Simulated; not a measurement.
# Monolayer C with one B in place of C in a 3 × 3 cell: relaxation and tunnelling images, part 2 of 3

Aim: relax monolayer C with one B in place of C in a 3 × 3 cell, then simulate its STM images at several biases.

DFT PBE+D3(BJ), scalar-relativistic, plane waves, PAW.

### Step 4. Relaxing the atoms

File input.yaml:

```yaml
crystal:
  lattice:
    - [7.397087184, 0.0, 0.0]
    - [-3.698543592, 6.4060654153, 0.0]
    - [0.0, 0.0, 20.0000107255]
  atoms:
    - { symbol: C, position: [0.0, 0.0, 0.4999997319] }
    - { symbol: C, position: [0.0, 0.3333333333, 0.4999997319] }
    - { symbol: C, position: [0.0, 0.6666666667, 0.4999997319] }
    - { symbol: C, position: [0.3333333333, 0.0, 0.4999997319] }
    - { symbol: C, position: [0.3333333333, 0.3333333333, 0.4999997319] }
    - { symbol: C, position: [0.3333333333, 0.6666666667, 0.4999997319] }
    - { symbol: C, position: [0.6666666667, 0.0, 0.4999997319] }
    - { symbol: C, position: [0.6666666667, 0.3333333333, 0.4999997319] }
    - { symbol: C, position: [0.6666666667, 0.6666666667, 0.4999997319] }
    - { symbol: C, position: [0.2222222222, 0.1111111111, 0.5000002681] }
    - { symbol: C, position: [0.2222222222, 0.4444444444, 0.5000002681] }
    - { symbol: C, position: [0.2222222222, 0.7777777778, 0.5000002681] }
    - { symbol: B, position: [0.5555555556, 0.1111111111, 0.5000002681], spin: 1.0 }
    - { symbol: C, position: [0.5555555556, 0.4444444444, 0.5000002681] }
    - { symbol: C, position: [0.5555555556, 0.7777777778, 0.5000002681] }
    - { symbol: C, position: [0.8888888889, 0.1111111111, 0.5000002681] }
    - { symbol: C, position: [0.8888888889, 0.4444444444, 0.5000002681] }
    - { symbol: C, position: [0.8888888889, 0.7777777778, 0.5000002681] }
basis:
  ecutwfc: 600.0
  fft_grid_basis: typed
kpoints:
  mp_grid: { grid: [6, 6, 1] }
hamiltonian:
  xc: pbe
  dispersion: d3bj
  pseudopotentials: { kind: paw }
scf:
  occupations: { method: gaussian, width: 0.05 }
output:
  forces: true
  eigenvalues: true
  populations: true
efield:
  axis: 3
  dipole_correction: true
  ramp_width: 0.04
magnetization:
  spin_polarized: true
relax:
  adjacent_minimum: "off"
  f_tol: 0.04
  max_steps: 40
```

The run is started by

```
> dft run input.yaml --threads 2 --pin off --max-ram 4423MiB --backend cpu --events-out ev --progress --plain --runs-dir out
```

Log:

```text
Warning: RAYON_NUM_THREADS=2 ignored (pool sized by the plan → 2); use --threads N
Engine: dft, x86_64-unknown-linux-gnu
Pseudopotentials: kind: paw
Pseudopotential: C, paw, valence charge 4, recommended cutoff 420 eV (normal), C.paw
Pseudopotential: B, paw, valence charge 3, recommended cutoff 420 eV (normal), B.paw
Functional definition: PBE
  parameter kappa = 0.804
  parameter beta = 0.06672455060314922
  exchange = pbe_x(kappa = kappa, mu = beta*pi^2/3)
  correlation = pbe_c(beta = beta)
Crystal: 18 atoms, lattice volume = 947.725 Å³
Basis set: ecut = 600 eV, 31645 PW (Γ), exchange–correlation on 120×120×320 points (8 copies of the dense FFT grid, shifted against one another)
Bands: 54, of which v1, the nominal top of the filled ones, is band 36 counted from 1 (35 counted from 0)
Symmetry: 6 space group operations
k-points: 7 of 36 (time reversal used)
Non-local potential: C, projectors of the file, l = 0: 2, l = 1: 2, l = 2: 1
Non-local potential: B, projectors of the file, l = 0: 2, l = 1: 2, l = 2: 1
PAW form: soft (Blöchl's): semilocal exchange-correlation on the pseudo side does not see the compensation charge
PAW one-centre angular grid: C, 110 points (default); XC on 64 Gauss nodes
PAW one-centre angular grid: B, 110 points (default); XC on 64 Gauss nodes
Initial density: superposition of atomic densities (neutral atoms: chi_scale 0, normalization atom)
Starting moments: Σ|m| = 1 μB on 1 of 18 sites
Initial wavefunctions: pseudopotential atomic-orbital guess
Functional: x = pbe(κ = 0.804, μ = 0.2195149727645171), c = pbe(β = 0.06672455060314922)
SCF iter   1: F=—  HF=-4434.007610 eV  |F-HF|=—  |Δ(HF+E_count)|=         —  Δρ=2.96e-2 (↑2.75e-2 ↓2.96e-2)  dr2=2.99e1  dr2_m=1.29e-1  M=0.110 μB ∫|m|=0.204 μB  β_m=0.30  ethr=3.10e-3  p=0.000 e·Å  D=1.99e-14 V/Å  ΔV_dip=-0.00 eV  dr2_dipole=3.88e-15  V_vac-E_F(+/−)=9.48/9.48 eV  ⟨swp⟩=14.3  Hψ=5606  notcnv=0  defer=44
efield: sawtooth ramp at fractional position 0.9800 (placed from the atoms, in the widest stretch of the axis that holds none; the zero of the levels goes with the place), width 0.0400; the density the first Hamiltonian is built on has a dipole p = 0.000 e·Å; the dipole correction subtracts the counter field D = 1.99e-14 V/Å, which shifts the + side's vacuum level by -0.00 eV against the − side's; the planar-averaged density in the ramp window peaks in size at 5.1e-8 e/Å³
preconditioner: auto → Resta (q_TF=auto, 1.771 Å⁻¹)  ε∞=1.4  [insulator: Δε(μ)=0.114 eV  Ē_g=15.875 eV  σ=0.050 eV  W_gap=0.66  n_scr=82 (ndim 8)  ℏωp=10.2 eV  f_vac=0.767  D(μ)=1.76/eV (n_scr^D=2)  ε∞_Penn≈1.4  vacuum switching on, ρ_ref=1.8e-2 e/Å³]
spin=Collinear: Resta preconditioning applied to the charge; magnetization (m = ρ↑ − ρ↓) channel mixes plain (no charge-response kernel on spin).
SCF iter   2: F=—  HF=-4426.045817 eV  |F-HF|=—  |Δ(HF+E_count)|=    7.96e0  Δρ=1.84e-2 (↑1.73e-2 ↓1.84e-2)  dr2=1.04e1  dr2_m=6.88e-2  M=0.110 μB ∫|m|=0.175 μB  β_m=0.30  ethr=3.10e-3  p=-0.000 e·Å  D=-5.11e-8 V/Å  ΔV_dip=0.00 eV  dr2_dipole=2.07e-10  V_vac-E_F(+/−)=7.82/7.82 eV  ⟨swp⟩=3.0  Hψ=1509  notcnv=0  defer=191  κ⁻¹=1.0e0(r=1)
SCF iter   3: F=—  HF=-4422.097919 eV  |F-HF|=—  |Δ(HF+E_count)|=    3.95e0  Δρ=5.95e-3 (↑5.37e-3 ↓5.95e-3)  dr2=6.30e-1  dr2_m=3.72e-2  M=0.106 μB ∫|m|=0.155 μB  β_m=0.30  ethr=3.10e-3  p=0.000 e·Å  D=3.51e-6 V/Å  ΔV_dip=-0.00 eV  dr2_dipole=2.66e-9  V_vac-E_F(+/−)=5.82/5.82 eV  ⟨swp⟩=3.6  Hψ=1589  notcnv=0  defer=175  κ⁻¹=1.2e-1(r=2)
SCF iter   4: F=—  HF=-4421.973454 eV  |F-HF|=—  |Δ(HF+E_count)|=   1.24e-1  Δρ=2.57e-3 (↑2.55e-3 ↓2.57e-3)  dr2=4.89e-2  dr2_m=2.05e-2  M=0.096 μB ∫|m|=0.132 μB  β_m=0.30  ethr=8.87e-4  p=-0.000 e·Å  D=-5.57e-6 V/Å  ΔV_dip=0.00 eV  dr2_dipole=9.44e-11  V_vac-E_F(+/−)=5.25/5.25 eV  ⟨swp⟩=3.2  Hψ=1342  notcnv=0  defer=175  κ⁻¹=1.1e-3(r=3)
SCF iter   5: F=—  HF=-4421.997406 eV  |F-HF|=—  |Δ(HF+E_count)|=   2.40e-2  Δρ=1.30e-3 (↑1.22e-3 ↓1.30e-3)  dr2=4.17e-3  dr2_m=1.14e-2  M=0.084 μB ∫|m|=0.112 μB  β_m=0.30  ethr=6.88e-5  p=-0.000 e·Å  D=-1.88e-6 V/Å  ΔV_dip=0.00 eV  dr2_dipole=1.84e-11  V_vac-E_F(+/−)=5.27/5.27 eV  ⟨swp⟩=2.9  Hψ=1347  notcnv=0  defer=176  κ⁻¹=1.4e-4(r=4)
SCF iter   6: F=—  HF=-4422.006600 eV  |F-HF|=—  |Δ(HF+E_count)|=   9.19e-3  Δρ=8.90e-4 (↑8.90e-4 ↓8.52e-4)  dr2=3.94e-4  dr2_m=6.48e-3  M=0.073 μB ∫|m|=0.095 μB  β_m=0.30  ethr=5.88e-6  p=-0.000 e·Å  D=-4.36e-7 V/Å  ΔV_dip=0.00 eV  dr2_dipole=2.78e-12  V_vac-E_F(+/−)=5.23/5.23 eV  ⟨swp⟩=2.0  Hψ=1051  notcnv=0  defer=176  κ⁻¹=1.5e-5(r=5)
SCF iter   7: F=—  HF=-4422.010942 eV  |F-HF|=—  |Δ(HF+E_count)|=   4.34e-3  Δρ=6.56e-4 (↑6.56e-4 ↓6.56e-4)  dr2=4.75e-5  dr2_m=3.72e-3  M=0.062 μB ∫|m|=0.080 μB  β_m=0.45  ethr=5.55e-7  p=-0.000 e·Å  D=-2.79e-8 V/Å  ΔV_dip=0.00 eV  dr2_dipole=1.33e-13  V_vac-E_F(+/−)=5.24/5.24 eV  ⟨swp⟩=2.6  Hψ=1109  notcnv=0  defer=176
Mixer restart at iter 7: flushing history
spin-set hold released at iteration 7 (site moments contracting): the magnetisation degrees of freedom join the quasi-Newton model from the next iteration; the mixer history was flushed
SCF iter   8: F=—  HF=-4422.014622 eV  |F-HF|=—  |Δ(HF+E_count)|=   3.68e-3  Δρ=4.26e-4 (↑4.24e-4 ↓4.26e-4)  dr2=2.26e-5  dr2_m=1.56e-3  M=0.048 μB ∫|m|=0.061 μB  β_m=0.99  ethr=5.63e-8  p=0.000 e·Å  D=4.00e-8 V/Å  ΔV_dip=-0.00 eV  dr2_dipole=1.92e-13  V_vac-E_F(+/−)=5.24/5.24 eV  ⟨swp⟩=34.7  Hψ=8351  notcnv=0  κ⁻¹=1.0e0(r=1)
density mixer auto → broyden: gapped, with many states about μ (density of states about μ 0.30 of a free-electron gas's, 82 screened modes)
SCF iter   9: F=—  HF=-4422.017547 eV  |F-HF|=—  |Δ(HF+E_count)|=   2.92e-3  Δρ=4.29e-5 (↑4.06e-5 ↓4.29e-5)  dr2=1.27e-6  dr2_m=1.46e-5  M=0.011 μB ∫|m|=0.013 μB  β_m=0.45  ethr=3.19e-8  p=0.000 e·Å  D=2.44e-7 V/Å  ΔV_dip=-0.00 eV  dr2_dipole=2.29e-15  V_vac-E_F(+/−)=5.24/5.24 eV  ⟨swp⟩=15.1  Hψ=4728  notcnv=0  κ⁻¹=6.5e-3(r=2)
SCF iter  10: F=—  HF=-4422.017567 eV  |F-HF|=—  |Δ(HF+E_count)|=   1.98e-5  Δρ=1.91e-5 (↑1.89e-5 ↓1.91e-5)  dr2=3.47e-7  dr2_m=2.97e-6  M=0.004 μB ∫|m|=0.007 μB  β_m=0.90  ethr=1.78e-9  p=0.000 e·Å  D=2.45e-7 V/Å  ΔV_dip=-0.00 eV  dr2_dipole=9.22e-16  V_vac-E_F(+/−)=5.24/5.24 eV  ⟨swp⟩=8.3  Hψ=3266  notcnv=0  κ⁻¹=4.0e-4(r=3)
SCF iter  11: F=—  HF=-4422.017571 eV  |F-HF|=—  |Δ(HF+E_count)|=   4.45e-6  Δρ=6.72e-6 (↑6.62e-6 ↓6.72e-6)  dr2=5.85e-8  dr2_m=3.62e-7  M=0.002 μB ∫|m|=0.003 μB  β_m=0.30  ethr=4.89e-10  p=0.000 e·Å  D=2.57e-7 V/Å  ΔV_dip=-0.00 eV  dr2_dipole=3.68e-16  V_vac-E_F(+/−)=5.24/5.24 eV  ⟨swp⟩=6.6  Hψ=2741  notcnv=0  κ⁻¹=1.5e-4(r=4)
SCF iter  12: F=—  HF=-4422.017572 eV  |F-HF|=—  |Δ(HF+E_count)|=   9.73e-7  Δρ=2.72e-6 (↑2.72e-6 ↓2.65e-6)  dr2=5.32e-9  dr2_m=6.07e-8  M=0.000 μB ∫|m|=0.001 μB  β_m=1.20  ethr=8.25e-11  p=0.000 e·Å  D=2.65e-7 V/Å  ΔV_dip=-0.00 eV  dr2_dipole=4.31e-17  V_vac-E_F(+/−)=5.24/5.24 eV  ⟨swp⟩=6.3  Hψ=2470  notcnv=0  κ⁻¹=5.0e-6(r=5)
SCF iter  13: F=-4422.017572 eV  HF=-4422.017572 eV  |F-HF|=8.60e-9  |Δ(HF+E_count)|=   2.57e-7  Δρ=7.05e-7 (↑6.17e-7 ↓7.05e-7)  dr2=8.47e-10  dr2_m=3.67e-9  M=-0.000 μB ∫|m|=0.000 μB  ethr=7.49e-12  p=0.000 e·Å  D=2.68e-7 V/Å  ΔV_dip=-0.00 eV  dr2_dipole=4.24e-18  V_vac-E_F(+/−)=5.24/5.24 eV  ⟨swp⟩=5.9  Hψ=2164  notcnv=0
WARN: the starting moments were not kept: the SCF closed with an absolute magnetisation of 1.8e-4 μB, where they sum to 1 μB in size (1 site). That is at most 0.1 of that sum. Measured as dr2_m measures the in/out step, that magnetisation stands 1.7e-9 eV from none, at or under the dr2_threshold of 4.0e-5 eV: it is no larger than a step whose dr2_m would equal this threshold. The system may hold no moment; this SCF shows only that its start led to no more than that. To try another start: raise the starting moments (crystal.atoms[].spin, magnetization.per_species, magnetization.initial_magnetization, or on a non-collinear deck that types none of these the spinor_matrix: blocks that start its atoms; where the total moment is fixed, keep their sum and leave initial_magnetization as it is; typed ones take the place of any that the run laid by itself, positive ones on a crystal's lanthanoids without a Hubbard term where scf.initial_density.shell_occupations: [] is typed) or, if the notice of its spin-set hold's release reads "site moments contracting" or "site moments show no strong build", lengthen the hold (scf.mixing.spin_hold: { on: { confirm: 4 } }). Each may lead to a state that holds a moment. A second SCF, from the converged charge density, with the starting moments and any scf.initial_density.shell_occupations laid on it anew, would have followed, and was not run: the deck does not ask for one (magnetization.retry_lost_moments is false, the default). To let it run, set magnetization.retry_lost_moments: true and run the deck again, where that key's refused combinations let it; where memory then withholds it, that run's warning says so.
SCF 1 converged in 13 iterations: F = -4422.017572 eV  dr2 = 8.47e-10
relax step   1: F+E_penalty+E_count = -4422.01757236 eV  Δ(F+E_penalty+E_count) = +0.000e0 eV  max|allowed force component| = 3.361e0 eV/Å  Δτ_max = 0.0000 Å  (13 SCF iters, dr2 threshold 4.00e-5 eV, accepted)
[... 15 lines left out ...]
relax step   2: F+E_penalty+E_count = -4422.25093322 eV  Δ(F+E_penalty+E_count) = -2.334e-1 eV  max|allowed force component| = 1.179e0 eV/Å  Δτ_max = 0.0336 Å  (5 SCF iters, dr2 threshold 1.00e-4 eV, accepted)
[... 11 lines left out ...]
relax step   3: F+E_penalty+E_count = -4422.28298987 eV  Δ(F+E_penalty+E_count) = -3.206e-2 eV  max|allowed force component| = 8.588e-2 eV/Å  Δτ_max = 0.0170 Å  (5 SCF iters, dr2 threshold 8.68e-5 eV, accepted)
[... 11 lines left out ...]
relax step   4: F+E_penalty+E_count = -4422.28305247 eV  Δ(F+E_penalty+E_count) = -6.261e-5 eV  max|allowed force component| = 5.710e-2 eV/Å  Δτ_max = 0.0015 Å  (5 SCF iters, accepted)
[... 11 lines left out ...]
relax step   5: F+E_penalty+E_count = -4422.28325064 eV  Δ(F+E_penalty+E_count) = -1.982e-4 eV  max|allowed force component| = 4.999e-4 eV/Å  Δτ_max = 0.0009 Å  (5 SCF iters, accepted)
SCF converged after 5 iterations
Stability not checked: this state was not tested for a lower state beside it, because the mixer in use, unlike msr1, does not test its closes by its own steps (another_mixer; see scf.mixing.algorithm and scf.lower_state_search)
Magnetization: 0.0000 μB (35.5000 up, 35.5000 down)
Absolute magnetization: 0.0000 μB (∫|ρ↑−ρ↓|, with the PAW one-centre terms)
Spin contamination: 0.0000 ħ² per cell (⟨S²⟩ above its minimum at these occupations)
Per-site moments (μB) at R_I (Å): [(-5.980277033953595e-8, 0.5816882976661447), (2.1846228848484046e-8, 0.5871644583475112), (-5.980277034375351e-8, 0.5816882976661446), (5.9567604761073715e-8, 0.5792395664634402), (2.1846228857670757e-8, 0.5871644583475113), (2.184622886133208e-8, 0.5871644583475105), (5.956760475534035e-8, 0.5792395664634402), (5.956760475355687e-8, 0.5792395664634398), (-5.98027703425631e-8, 0.5816882976661448), (2.9834552087859464e-8, 0.5792395664634402), (-6.135561713877525e-8, 0.5871644583475105), (2.9834552073987506e-8, 0.5792395664634402), (-2.6819009442835535e-8, 0.6085075582063545), (2.983455206652612e-8, 0.5792395664634398), (2.983455206903518e-8, 0.5792395664634402), (2.983455208466697e-8, 0.5792395664634404), (2.983455207936641e-8, 0.5792395664634402), (-1.6738354977150778e-8, 0.586976750235295)]
Free energy (F): -4422.283251 eV
Harris-Foulkes:  -4422.283251 eV  (|F-HF|=8.19e-10)
Internal energy: -4422.278156 eV  (E = F + TS)
E sigma→0 (E₀):  -4422.280703 eV
Entropy (-TS):   -0.005095 eV (-0.283 meV/atom)
Fermi energy:    -3.293681 eV
Dipole field:    D = 0.000000 V/Å  (p = 0.000001 e·Å, saw-weighted, corrected)
Work function:   Φ+ = 5.1629 eV   Φ− = 5.1629 eV
Levels:          The Fermi level and band energies are counted from a zero that moves with the ramp; work functions are not
--- Per-component energies (eV) ---
  E_band       = -801.024306
  E_kinetic    = 1602.333716
  E_local      = -28731.971369  (includes V_loc(G=0)·N_el)
  E_nonlocal   = 480.656311
  E_hartree    = 13508.905303
  E_xc         = -849.948535
  E_vxc        = -1050.458127  (∫ρ·V_xc dr)
  E_paw        = -1768.451684  (= ΣΔE_a)
  E_vpaw       = -119.396202  (= ΣTr[D̂ρ^β])
  E_aug_tail   = 0.000022  (compensation charges beyond the density's cutoff)
  E_efield     = 0.000000  (sawtooth field / dipole correction)
  E_vefield    = -0.000000  (∫n·V_field dr)
  E_ewald      = 11337.797801
  E_disp       = -1.599720  (pairwise vdW)
  E_smearing   = -0.005095  (= −TS)
  E_closure    = 0.000000  (closes the sum)
  Σ components = -4422.283251   (vs F -4422.283251, Δ=0.00e0)
--- Forces (eV/Å), atoms counted from 1 ---
  atom   1  C      0.00000000    -0.00049988    -0.00000822
  atom   2  C      0.00016999     0.00009814    -0.00001585
  atom   3  C     -0.00043291     0.00024994    -0.00000822
  atom   4  C     -0.00033085    -0.00019101     0.00001719
  atom   5  C     -0.00016999     0.00009814    -0.00001585
  atom   6  C      0.00000000    -0.00019628    -0.00001585
  atom   7  C      0.00033085    -0.00019101     0.00001719
  atom   8  C      0.00000000     0.00038203     0.00001719
  atom   9  C      0.00043291     0.00024994    -0.00000822
  atom  10  C      0.00013407    -0.00014470    -0.00000041
  atom  11  C      0.00000000     0.00000000     0.00001058
  atom  12  C     -0.00005828     0.00018846    -0.00000041
  atom  13  B      0.00000000     0.00000000    -0.00000523
  atom  14  C      0.00019235    -0.00004376    -0.00000041
  atom  15  C      0.00005828     0.00018846    -0.00000041
  atom  16  C     -0.00013407    -0.00014470    -0.00000041
  atom  17  C     -0.00019235    -0.00004376    -0.00000041
  atom  18  C     -0.00000000     0.00000000     0.00001601
  max |Σ_I F_I| component: 1.73e-6 eV/Å
--- Band table (eV; the first three rows and the last of 14) ---
  k-point 0 ↑: bands = ["-21.7485", "-19.4281", "-19.4159", "-19.4159", "-19.0816", "-19.0816", "-17.6375", "-15.0175", "-14.7857", "-14.7857", "-13.8776", "-12.8072", "-12.8072", "-11.9815", "-11.9815", "-11.9673", "-11.3443", "-11.3443", "-9.9059", "-9.8106", "-8.2739", "-8.2321", "-8.2321", "-8.0430", "-7.1117", "-7.0943", "-7.0943", "-7.0101", "-7.0101", "-6.8902", "-6.8902", "-5.8375", "-4.6360", "-4.6360", "-2.3840", "-2.2427", "-2.2427", "-1.5482", "0.8898", "1.6756", "2.0630", "2.4580", "2.5451", "2.5451", "2.8684", "2.8684", "2.9589", "3.4217", "3.7857", "4.3846", "4.4011", "4.4011", "4.4668", "4.4668"]
[... 3 lines left out ...]
--- Relaxed structure (5 steps of the walk, 5 accepted, 0 SCFs on fresh bases) ---
  F+E_penalty+E_count = -4422.28325064 eV   max|allowed force component| = 4.999e-4 eV/Å
  atoms:
    - { symbol: C, position: [-4.6530303114749694e-5, -9.306060622948356e-5, 0.5000001131731754] }
    - { symbol: C, position: [2.2026369129568568e-5, 0.3333443465178981, 0.5000001330501403] }
    - { symbol: C, position: [-4.653030311468909e-5, 0.6667131969697814, 0.5000001131731754] }
    - { symbol: C, position: [0.32527850678501685, -0.004027413274158234, 0.4999997665895012] }
    - { symbol: C, position: [0.33332232014876856, 0.3333443465178981, 0.5000001330501403] }
    - { symbol: C, position: [0.33332232014876845, 0.6666446402975369, 0.5000001330501403] }
    - { symbol: C, position: [0.6706940799408247, -0.004027413274158234, 0.4999997665895012] }
    - { symbol: C, position: [0.6706940799408249, 0.34138815988164983, 0.4999997665895012] }
    - { symbol: C, position: [0.666759727272896, 0.6667131969697814, 0.5000001131731754] }
    - { symbol: C, position: [0.22008131791918809, 0.1099183805204172, 0.5000000253768946] }
    - { symbol: C, position: [0.2222222222222222, 0.4444444444444445, 0.5000001675341917] }
    - { symbol: C, position: [0.2200813179191881, 0.7768296040654376, 0.5000000253768946] }
    - { symbol: B, position: [0.5555555555555556, 0.11111111111111109, 0.49999960156522905] }
    - { symbol: C, position: [0.5567482861462494, 0.44658534874747846, 0.5000000253768946] }
    - { symbol: C, position: [0.5567482861462494, 0.7768296040654376, 0.5000000253768946] }
    - { symbol: C, position: [0.889837062601229, 0.1099183805204172, 0.5000000253768946] }
    - { symbol: C, position: [0.889837062601229, 0.44658534874747846, 0.5000000253768946] }
    - { symbol: C, position: [0.8888888888888887, 0.7777777777777777, 0.500000040200759] }
--- Löwdin populations: 18 sites ---
  site symbol       q [e]    m [muB]
     0      C      3.9394    -0.0000
     1      C      3.9572     0.0000
     2      C      3.9394    -0.0000
     3      C      4.0605     0.0000
     4      C      3.9572     0.0000
     5      C      3.9572     0.0000
     6      C      4.0605     0.0000
     7      C      4.0605     0.0000
     8      C      3.9394    -0.0000
     9      C      3.9305     0.0000
    10      C      3.9432    -0.0000
    11      C      3.9305     0.0000
    12      B      2.8953    -0.0000
    13      C      3.9305     0.0000
    14      C      3.9305     0.0000
    15      C      3.9305     0.0000
    16      C      3.9305     0.0000
    17      C      3.9531    -0.0000
  spilling = 0.010626 (of n_electrons = 71.000000)
```

Wall time 2 min (2 threads of AMD EPYC 9R45 (Zen 5), shared host); peak memory 2.2 GiB.

Step by step:

| step | E - E(step 1) (eV/cell) | largest force component (eV/Å) |
| --- | --- | --- |
| 1 | 0.0000 | 3.3610 |
| 2 | -0.2334 | 1.1788 |
| 3 | -0.2654 | 0.0859 |
| 4 | -0.2655 | 0.0571 |
| 5 | -0.2657 | 0.0005 |

Step 1 is the start.

From the log: work function 5.16 eV.

(Part 2 of 3 ends here.)
